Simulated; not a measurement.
**Ta2O5: random displacements**

This session takes Ta2O5 and sets out to compute energies and forces of randomly disturbed cells.

Method: DFT r2SCAN, scalar-relativistic, plane waves, PAW.

1 further run of the same task is left out (set aside as unsound or not needed). Runs told in other sessions of the task aren't counted.

## Step 1: The starting structure

The structure is orthorhombic, space group Pmmm (No. 47). The conventional cell has a = 3.666 Å, b = 3.857 Å, c = 6.456 Å, α = 90.00°, β = 90.00°, γ = 90.00°. Around Ta (site symmetry mmm) lie 6 O at 1.93 to 2.17 Å. Ta (site symmetry mmm) is surrounded by 6 O at 1.83 to 2.07 Å. Around O (site symmetry mmm) lie 2 Ta at 1.93 Å. Around O (site symmetry mm2) lie 3 Ta at 2.07 to 2.17 Å. O (site symmetry mmm) is surrounded by 2 Ta at 1.83 Å.

Structure file:

```cif
data_structure
_symmetry_space_group_name_H-M 'P 1'
_symmetry_Int_Tables_number 1
_cell_length_a 3.6657
_cell_length_b 3.8573
_cell_length_c 6.4562
_cell_angle_alpha 90.000
_cell_angle_beta 90.000
_cell_angle_gamma 90.000
_cell_volume 91.29
loop_
_atom_site_label
_atom_site_type_symbol
_atom_site_fract_x
_atom_site_fract_y
_atom_site_fract_z
_atom_site_occupancy
Ta1 Ta 0.50000 0.00000 0.50000 1
Ta2 Ta 0.00000 0.00000 0.00000 1
O1 O 0.50000 0.50000 0.50000 1
O2 O 0.00000 0.00000 0.67967 1
O3 O 0.00000 0.50000 0.00000 1
O4 O 0.50000 0.00000 0.00000 1
O5 O 0.00000 0.00000 0.32033 1
```

It goes back to an entry of the Materials Project, which need not be the stable form.

It is the result of an earlier relaxation at this level (volume 13.04 Å³/atom; gap on the mesh: 0.64 eV).

## Step 2: The reference cell

The reference gives a free energy of -22737.8029 eV, pressure 0.02 GPa, largest force 0.000 eV/Å and gap on the mesh 0.64 eV. It was computed beforehand with the settings of the runs below.

## Step 3: Next: random displacements

All atoms are moved at random with no net shift, in some cells together with a random strain.

## Step 4: At rms move = 0.269 Å

Input file input.yaml:

```yaml
crystal:
  lattice:
    - [3.704224929, -0.1014240724, -0.0999613165]
    - [-0.1067280024, 3.7405540138, 0.0829162934]
    - [-0.1760584124, 0.1387801514, 6.4263667561]
  atoms:
    - { symbol: Ta, position: [0.4733885566, -0.0426158533, 0.47616207] }
    - { symbol: Ta, position: [0.0204940721, 0.0448424398, 0.0007729565] }
    - { symbol: O, position: [0.5075930406, 0.567718244, 0.4762208601] }
    - { symbol: O, position: [0.0728004502, -0.0011320732, 0.6639649931] }
    - { symbol: O, position: [-0.0599793496, 0.4445621926, 0.0276440044] }
    - { symbol: O, position: [0.4791880062, 0.0303665426, 0.0383734605] }
    - { symbol: O, position: [0.006515224, -0.0437414925, 0.3168616554] }
basis:
  ecutwfc: 500
kpoints:
  mp_grid: { grid: [8, 8, 4] }
hamiltonian:
  xc: r2scan
scf:
  occupations: { method: gaussian, width: 0.05 }
output:
  forces: true
  stress: true
  eigenvalues: true
```

On the command line:

```console
$ dft run input.yaml --threads 2 --pin off --max-ram 5120MiB --backend cpu --events-out ev --progress --plain --runs-dir out
```

The program printed:

```text
Warning: RAYON_NUM_THREADS=2 ignored (pool sized by the plan → 2); use --threads N
Engine: dft, x86_64-unknown-linux-gnu
Pseudopotentials: kind: paw
Pseudopotential: Ta, paw, valence charge 13, recommended cutoff 500 eV (meta_gga), Ta.paw
Pseudopotential: O, paw, valence charge 6, recommended cutoff 500 eV (meta_gga), O.paw
Functional definition: r2SCAN
  parameter k0 = 0.174
  parameter k1 = 0.065
  parameter a1 = 4.9479
  exchange = r2scan_x(k0 = k0, k1 = k1, a1 = a1)
  correlation = r2scan_c
Crystal: 7 atoms, lattice volume = 88.868 Å³
Basis set: ecut = 500 eV, 2245 PW (Γ), exchange–correlation on 120×120×192 points (64 copies of the dense FFT grid, shifted against one another)
Bands: 35, of which v1, the nominal top of the filled ones, is band 28 counted from 1 (27 counted from 0)
Symmetry: 1 space group operations
Space group: P1 (ITA 1), of the structure as read, at distance tolerance 4.5e-5 Å
k-points: 132 of 256 (time reversal used)
Non-local potential: Ta, projectors of the file, l = 0: 3, l = 1: 2, l = 2: 2, l = 3: 1
Non-local potential: O, projectors of the file, l = 0: 2, l = 1: 2, l = 2: 1
PAW form: soft (Blöchl's): semilocal exchange-correlation on the pseudo side does not see the compensation charge
PAW frozen core: Ta, regenerated for the run's functional (the file was generated under x = pbe(κ = 0.804, μ = 0.2195149727645171), c = pbe(β = 0.06672455060314922))
PAW frozen core: O, regenerated for the run's functional (the file was generated under x = pbe(κ = 0.804, μ = 0.2195149727645171), c = pbe(β = 0.06672455060314922))
PAW one-centre angular grid: Ta, 590 points (default); XC on 160 Gauss nodes
PAW one-centre angular grid: O, 302 points (default); XC on 160 Gauss nodes
Initial density: superposition of atomic densities (neutral atoms: chi_scale 0, normalization atom), corrected by the library's trained network
Initial wavefunctions: pseudopotential atomic-orbital guess
Functional: x = r2scan, c = r2scan; τ floored in thin density (d = 2e-4 eV/Å³)
SCF iter   1: F=—  HF=-22731.717982 eV  |F-HF|=—  |Δ(HF+E_count)|=         —  Δρ=2.13e-2  dr2=3.63e-1  dr2_τ=1.05e0  ethr=1.77e-3  ⟨swp⟩=6.8  Hψ=20347  notcnv=0
preconditioner: auto → Resta (q_TF=auto, 2.526 Å⁻¹)  ε∞=4.6  [insulator: Δε(μ)=3.158 eV  Ē_g=13.123 eV  σ=0.050 eV  W_gap=1.00  n_scr=24 (ndim 8)  ℏωp=24.9 eV  f_vac=0.107  D(μ)=0.00/eV (n_scr^D=0)  ε∞_Penn≈4.6]
SCF iter   2: F=—  HF=-22731.797711 eV  |F-HF|=—  |Δ(HF+E_count)|=   7.97e-2  Δρ=9.05e-3  dr2=4.38e-2  dr2_τ=1.33e-2  ethr=6.48e-4  ⟨swp⟩=2.0  Hψ=8912  notcnv=0  defer=250
SCF iter   3: F=—  HF=-22731.800608 eV  |F-HF|=—  |Δ(HF+E_count)|=   2.90e-3  Δρ=4.17e-3  dr2=1.30e-2  dr2_τ=8.80e-4  ethr=7.81e-5  ⟨swp⟩=2.0  Hψ=4930  notcnv=0  defer=118
automatic band count: iteration 3 solves 34 bands in place of 35: the levels show a gap, and the empty bands left out lie too high to hold charge; the band table lists the bands solved (type scf.n_extra_bands for more)
SCF iter   4: F=—  HF=-22731.801236 eV  |F-HF|=—  |Δ(HF+E_count)|=   6.28e-4  Δρ=1.28e-3  dr2=1.36e-3  dr2_τ=2.19e-4  ethr=2.33e-5  ⟨swp⟩=2.0  Hψ=6878  notcnv=0  defer=118
SCF iter   5: F=—  HF=-22731.801147 eV  |F-HF|=—  |Δ(HF+E_count)|=   8.90e-5  Δρ=5.02e-4  dr2=1.94e-4  dr2_τ=1.75e-5  ethr=2.42e-6  ⟨swp⟩=2.0  Hψ=6608  notcnv=0  defer=118
SCF iter   6: F=—  HF=-22731.801196 eV  |F-HF|=—  |Δ(HF+E_count)|=   4.95e-5  Δρ=1.22e-4  dr2=1.48e-5  dr2_τ=1.51e-6  ethr=3.47e-7  ⟨swp⟩=2.0  Hψ=6371  notcnv=0  defer=118
SCF iter   7: F=—  HF=-22731.801201 eV  |F-HF|=—  |Δ(HF+E_count)|=   5.32e-6  Δρ=7.46e-5  dr2=3.93e-6  dr2_τ=6.31e-7  ethr=2.64e-8  ⟨swp⟩=2.0  Hψ=7064  notcnv=0  defer=118
SCF iter   8: F=—  HF=-22731.801201 eV  |F-HF|=—  |Δ(HF+E_count)|=   4.51e-7  Δρ=1.44e-5  dr2=1.81e-7  dr2_τ=2.13e-8  ethr=7.01e-9  ⟨swp⟩=2.0  Hψ=6917  notcnv=0  defer=118
SCF iter   9: F=-22731.801201 eV  HF=-22731.801201 eV  |F-HF|=2.82e-9  |Δ(HF+E_count)|=   1.25e-7  Δρ=4.31e-6  dr2=1.47e-8  dr2_τ=2.47e-9  ethr=1.79e-10  ⟨swp⟩=8.3  Hψ=17698  notcnv=0
SCF 1 converged in 9 iterations: F = -22731.801201 eV  dr2 = 1.47e-8
SCF converged after 9 iterations
Free energy (F): -22731.801201 eV
Harris-Foulkes:  -22731.801201 eV  (|F-HF|=2.82e-9)
Internal energy: -22731.801201 eV  (E = F + TS)
E sigma→0 (E₀):  -22731.801201 eV
Fermi energy:    9.738243 eV
--- Per-component energies (eV) ---
  E_band       = -520.799881
  E_kinetic    = 1637.574457
  E_local      = -4055.683570  (includes V_loc(G=0)·N_el)
  E_nonlocal   = 280.838459
  E_hartree    = 1486.121072
  E_xc         = -777.695987
  E_vxc        = -975.144931  (∫ρ·V_xc dr)
  E_paw        = -17656.077513  (= ΣΔE_a)
  E_vpaw       = -437.571958  (= ΣTr[D̂ρ^β])
  E_aug_tail   = 0.005456  (compensation charges beyond the density's cutoff)
  E_vtau       = 56.939551  (kinetic-family band-sum trace: ∫τ·v_τ [+ j·A + Jᵃ·Aᵃ] dr)
  E_ewald      = -3645.211310
  E_core_change = -1.672265  (= ΣΔE_core)
  E_smearing   = -0.000000  (= −TS)
  E_closure    = 0.000000  (closes the sum)
  Σ components = -22731.801201   (vs F -22731.801201, Δ=0.00e0)
--- Forces (eV/Å), atoms counted from 1 ---
  atom   1  Ta    -3.12455546    24.73735557    -0.55736912
  atom   2  Ta    -2.34368850   -14.54782643    -3.82409795
  atom   3  O      3.10001523   -25.82850416    -0.09853781
  atom   4  O     -0.53212571     0.34587114     3.14599890
  atom   5  O     -1.95977655    16.61272070     0.88203925
  atom   6  O      5.11643985    -1.87494210     1.42228880
  atom   7  O     -0.25624571     0.55513059    -0.97036120
  max |Σ_I F_I| component: 1.95e-4 eV/Å
--- Stress (GPa, compression-positive) ---
       19.093281     -10.819124       6.685772
      -10.819120     122.533424       4.259591
        6.685784       4.259562       4.853517
  P = ⅓ Tr σ = 48.8267 GPa (488.267 kbar)
--- Band table (eV; the first three rows and the last of 132) ---
  k-point 0: bands = ["-61.4037", "-59.8201", "-29.3245", "-27.2988", "-27.0160", "-26.9975", "-26.1663", "-25.7469", "-11.2050", "-10.7623", "-10.1414", "-9.5342", "-8.8000", "2.3789", "2.6585", "3.3216", "3.7189", "4.5827", "4.8204", "5.2737", "5.5986", "5.6523", "5.9929", "6.3083", "6.6305", "7.0534", "7.1893", "8.1007", "11.1309", "12.5375", "13.0012", "13.0884", "14.0977", "14.6248"]
  k-point 1: bands = ["-61.4037", "-59.8201", "-29.3245", "-27.2974", "-27.0141", "-26.9995", "-26.1668", "-25.7487", "-11.1768", "-10.7502", "-10.0892", "-9.5413", "-8.9262", "2.6019", "2.6915", "3.3696", "3.7949", "4.5688", "4.7057", "5.2901", "5.4118", "5.8753", "5.9573", "6.3539", "6.5845", "7.0349", "7.1727", "7.5852", "11.2553", "12.5263", "13.0346", "13.2574", "14.0088", "14.9440"]
  k-point 2: bands = ["-61.4037", "-59.8201", "-29.3245", "-27.2959", "-27.0115", "-27.0021", "-26.1672", "-25.7505", "-11.1498", "-10.7371", "-10.0156", "-9.5555", "-9.0653", "2.6819", "2.8612", "3.4687", "3.7952", "4.5801", "4.7619", "5.2988", "5.3771", "5.7848", "6.1564", "6.2247", "6.4474", "6.7970", "7.0929", "7.4232", "11.4281", "12.5104", "12.9634", "13.4046", "14.0626", "14.9717"]
  k-point 131: bands = ["-61.4004", "-59.8164", "-29.4717", "-27.2747", "-27.1848", "-27.1129", "-26.3687", "-25.7423", "-9.5382", "-9.3363", "-9.2842", "-8.5419", "-8.3080", "1.0343", "1.4490", "1.7881", "2.0521", "2.5916", "2.8043", "3.3974", "4.1247", "4.9779", "4.9988", "5.9769", "6.2429", "6.9768", "7.5325", "8.3793", "11.5391", "13.3358", "14.6007", "15.4035", "15.5122", "16.1615"]
```

It took 33 s on 2 threads of Intel Xeon Platinum 8488C (Sapphire Rapids), shared host; peak memory 0.79 GiB.

## Step 5: Point rms move = 0.189 Å

Input file input.yaml:

```yaml
crystal:
  lattice:
    - [3.6656528721, 0.0, 0.0]
    - [0.0, 3.8573466781, 0.0]
    - [0.0, 0.0, 6.4561877307]
  atoms:
    - { symbol: Ta, position: [0.4214708117, 0.0336504821, 0.4945992289] }
    - { symbol: Ta, position: [-0.0160018141, 0.0350473727, -0.0064572363] }
    - { symbol: O, position: [0.526971875, 0.459983399, 0.4931011272] }
    - { symbol: O, position: [0.0057696073, -0.0115123435, 0.6809714881] }
    - { symbol: O, position: [0.0120306041, 0.4870621711, 0.0326726519] }
    - { symbol: O, position: [0.5114417381, -0.0158100462, -0.0161132146] }
    - { symbol: O, position: [0.038317178, 0.0115789647, 0.3212259549] }
basis:
  ecutwfc: 500
kpoints:
  mp_grid: { grid: [8, 8, 4] }
hamiltonian:
  xc: r2scan
scf:
  occupations: { method: gaussian, width: 0.05 }
output:
  forces: true
  stress: true
  eigenvalues: true
```

On the command line:

```console
$ dft run input.yaml --threads 2 --pin off --max-ram 5120MiB --backend cpu --events-out ev --progress --plain --runs-dir out
```

The program printed:

```text
Warning: RAYON_NUM_THREADS=2 ignored (pool sized by the plan → 2); use --threads N
[... 10 set-up lines as earlier in the session ...]
Crystal: 7 atoms, lattice volume = 91.289 Å³
Basis set: ecut = 500 eV, 2333 PW (Γ), exchange–correlation on 108×120×192 points (64 copies of the dense FFT grid, shifted against one another)
Bands: 35, of which v1, the nominal top of the filled ones, is band 28 counted from 1 (27 counted from 0)
[... 2 set-up lines as earlier in the session ...]
k-points: 132 of 256 (time reversal used)
[... 10 set-up lines as earlier in the session ...]
SCF iter   1: F=—  HF=-22737.463201 eV  |F-HF|=—  |Δ(HF+E_count)|=         —  Δρ=1.34e-2  dr2=1.88e-1  dr2_τ=6.17e-1  ethr=1.77e-3  ⟨swp⟩=6.1  Hψ=18919  notcnv=0  defer=2
preconditioner: auto → Resta (q_TF=auto, 2.515 Å⁻¹)  ε∞=4.8  [insulator: Δε(μ)=2.941 eV  Ē_g=12.556 eV  σ=0.050 eV  W_gap=1.00  n_scr=20 (ndim 8)  ℏωp=24.6 eV  f_vac=0.100  D(μ)=0.00/eV (n_scr^D=0)  ε∞_Penn≈4.8]
SCF iter   2: F=—  HF=-22737.535403 eV  |F-HF|=—  |Δ(HF+E_count)|=   7.22e-2  Δρ=6.61e-3  dr2=1.83e-2  dr2_τ=9.11e-3  ethr=3.36e-4  ⟨swp⟩=2.0  Hψ=8898  notcnv=0  defer=238
SCF iter   3: F=—  HF=-22737.536631 eV  |F-HF|=—  |Δ(HF+E_count)|=   1.23e-3  Δρ=3.00e-3  dr2=6.03e-3  dr2_τ=5.29e-4  ethr=3.27e-5  ⟨swp⟩=1.2  Hψ=4911  notcnv=0  defer=106
automatic band count: iteration 3 solves 34 bands in place of 35: the levels show a gap, and the empty bands left out lie too high to hold charge; the band table lists the bands solved (type scf.n_extra_bands for more)
SCF iter   4: F=—  HF=-22737.536638 eV  |F-HF|=—  |Δ(HF+E_count)|=   6.94e-6  Δρ=6.23e-4  dr2=3.15e-4  dr2_τ=5.52e-5  ethr=1.08e-5  ⟨swp⟩=2.8  Hψ=8114  notcnv=0  defer=106
SCF iter   5: F=—  HF=-22737.536645 eV  |F-HF|=—  |Δ(HF+E_count)|=   6.27e-6  Δρ=2.60e-4  dr2=7.36e-5  dr2_τ=7.20e-6  ethr=5.63e-7  ⟨swp⟩=2.0  Hψ=6741  notcnv=0  defer=106
SCF iter   6: F=—  HF=-22737.536652 eV  |F-HF|=—  |Δ(HF+E_count)|=   7.84e-6  Δρ=7.76e-5  dr2=7.43e-6  dr2_τ=6.20e-7  ethr=1.31e-7  ⟨swp⟩=2.1  Hψ=6712  notcnv=0  defer=106
SCF iter   7: F=—  HF=-22737.536653 eV  |F-HF|=—  |Δ(HF+E_count)|=   6.42e-7  Δρ=4.28e-5  dr2=1.40e-6  dr2_τ=1.90e-7  ethr=1.33e-8  ⟨swp⟩=2.0  Hψ=6518  notcnv=0  defer=106
SCF iter   8: F=—  HF=-22737.536653 eV  |F-HF|=—  |Δ(HF+E_count)|=   1.27e-7  Δρ=1.23e-5  dr2=1.37e-7  dr2_τ=1.70e-8  ethr=2.50e-9  ⟨swp⟩=2.0  Hψ=6529  notcnv=0  defer=106
SCF iter   9: F=-22737.536653 eV  HF=-22737.536653 eV  |F-HF|=1.68e-9  |Δ(HF+E_count)|=   3.53e-8  Δρ=2.61e-6  dr2=6.26e-9  dr2_τ=5.84e-10  ethr=1.79e-10  ⟨swp⟩=7.4  Hψ=16485  notcnv=0
SCF 1 converged in 9 iterations: F = -22737.536653 eV  dr2 = 6.26e-9
SCF converged after 9 iterations
Free energy (F): -22737.536653 eV
Harris-Foulkes:  -22737.536653 eV  (|F-HF|=1.68e-9)
Internal energy: -22737.536653 eV  (E = F + TS)
E sigma→0 (E₀):  -22737.536653 eV
Fermi energy:    9.343838 eV
--- Per-component energies (eV) ---
  E_band       = -546.118914
  E_kinetic    = 1617.905739
  E_local      = -3910.479366  (includes V_loc(G=0)·N_el)
  E_nonlocal   = 271.319231
  E_hartree    = 1409.876925
  E_xc         = -774.737427
  E_vxc        = -970.871519  (∫ρ·V_xc dr)
  E_paw        = -17649.882579  (= ΣΔE_a)
  E_vpaw       = -430.374987  (= ΣTr[D̂ρ^β])
  E_aug_tail   = 0.005264  (compensation charges beyond the density's cutoff)
  E_vtau       = 56.622812  (kinetic-family band-sum trace: ∫τ·v_τ [+ j·A + Jᵃ·Aᵃ] dr)
  E_ewald      = -3699.872175
  E_core_change = -1.672265  (= ΣΔE_core)
  E_smearing   = -0.000000  (= −TS)
  E_closure    = 0.000000  (closes the sum)
  Σ components = -22737.536653   (vs F -22737.536653, Δ=0.00e0)
--- Forces (eV/Å), atoms counted from 1 ---
  atom   1  Ta    -0.34149542    -5.83394098     1.74932181
  atom   2  Ta     3.16255199    -1.28176163     0.21042092
  atom   3  O      0.79759922     5.86361316     0.02960377
  atom   4  O      0.61569693     0.25467691     0.82650519
  atom   5  O      0.02970603     2.48664752    -0.07705930
  atom   6  O     -3.00596492    -0.98319666    -0.40192281
  atom   7  O     -1.25810352    -0.50599981    -2.33690162
  max |Σ_I F_I| component: 3.85e-5 eV/Å
--- Stress (GPa, compression-positive) ---
       18.638902       3.714522       2.620817
        3.714521      19.350181       0.186951
        2.620819       0.186935       8.716339
  P = ⅓ Tr σ = 15.5685 GPa (155.685 kbar)
--- Band table (eV; the first three rows and the last of 132) ---
  k-point 0: bands = ["-62.2141", "-60.7874", "-28.4301", "-28.2911", "-28.0887", "-27.0229", "-26.8352", "-26.7816", "-11.7008", "-11.2275", "-10.8276", "-10.0947", "-9.8480", "1.3882", "2.4015", "4.0604", "4.2635", "4.3695", "4.7536", "4.9322", "5.1296", "5.5231", "5.7659", "6.0137", "6.2567", "6.5394", "6.6372", "6.9240", "10.8173", "11.3971", "11.7719", "12.6536", "13.0095", "13.3670"]
  k-point 1: bands = ["-62.2141", "-60.7874", "-28.4301", "-28.2890", "-28.0889", "-27.0230", "-26.8370", "-26.7825", "-11.5965", "-11.2594", "-10.7925", "-10.2506", "-9.8332", "1.6693", "2.4286", "4.0850", "4.2707", "4.3174", "4.7161", "4.8674", "5.1320", "5.4220", "5.7839", "5.8645", "6.1674", "6.5213", "6.6286", "6.8583", "10.9254", "11.5276", "11.7954", "12.4954", "13.0475", "13.4590"]
  k-point 2: bands = ["-62.2141", "-60.7874", "-28.4301", "-28.2868", "-28.0892", "-27.0231", "-26.8389", "-26.7833", "-11.4108", "-11.3644", "-10.7159", "-10.4483", "-9.8259", "2.1879", "2.2182", "4.1091", "4.3183", "4.3935", "4.6984", "4.7871", "4.9594", "5.3972", "5.4352", "5.9038", "6.1678", "6.5138", "6.6126", "6.7988", "11.0504", "11.5964", "11.9956", "12.3428", "13.0976", "13.5374"]
  k-point 131: bands = ["-62.2111", "-60.7844", "-28.5421", "-28.2973", "-28.1708", "-27.2849", "-26.9348", "-26.7948", "-10.8039", "-10.3885", "-9.9560", "-9.0554", "-8.5530", "1.3048", "1.6666", "1.9263", "2.4153", "2.6402", "2.8183", "3.1567", "3.7186", "3.8673", "4.9652", "5.2856", "5.3564", "5.6099", "7.0896", "8.0047", "10.9270", "12.6579", "13.4046", "13.8800", "14.5002", "14.7590"]
```

Wall time 39 s (2 threads of Intel Xeon Platinum 8488C (Sapphire Rapids), shared host); peak memory 0.78 GiB.

(Continued in part 2 of 2.)
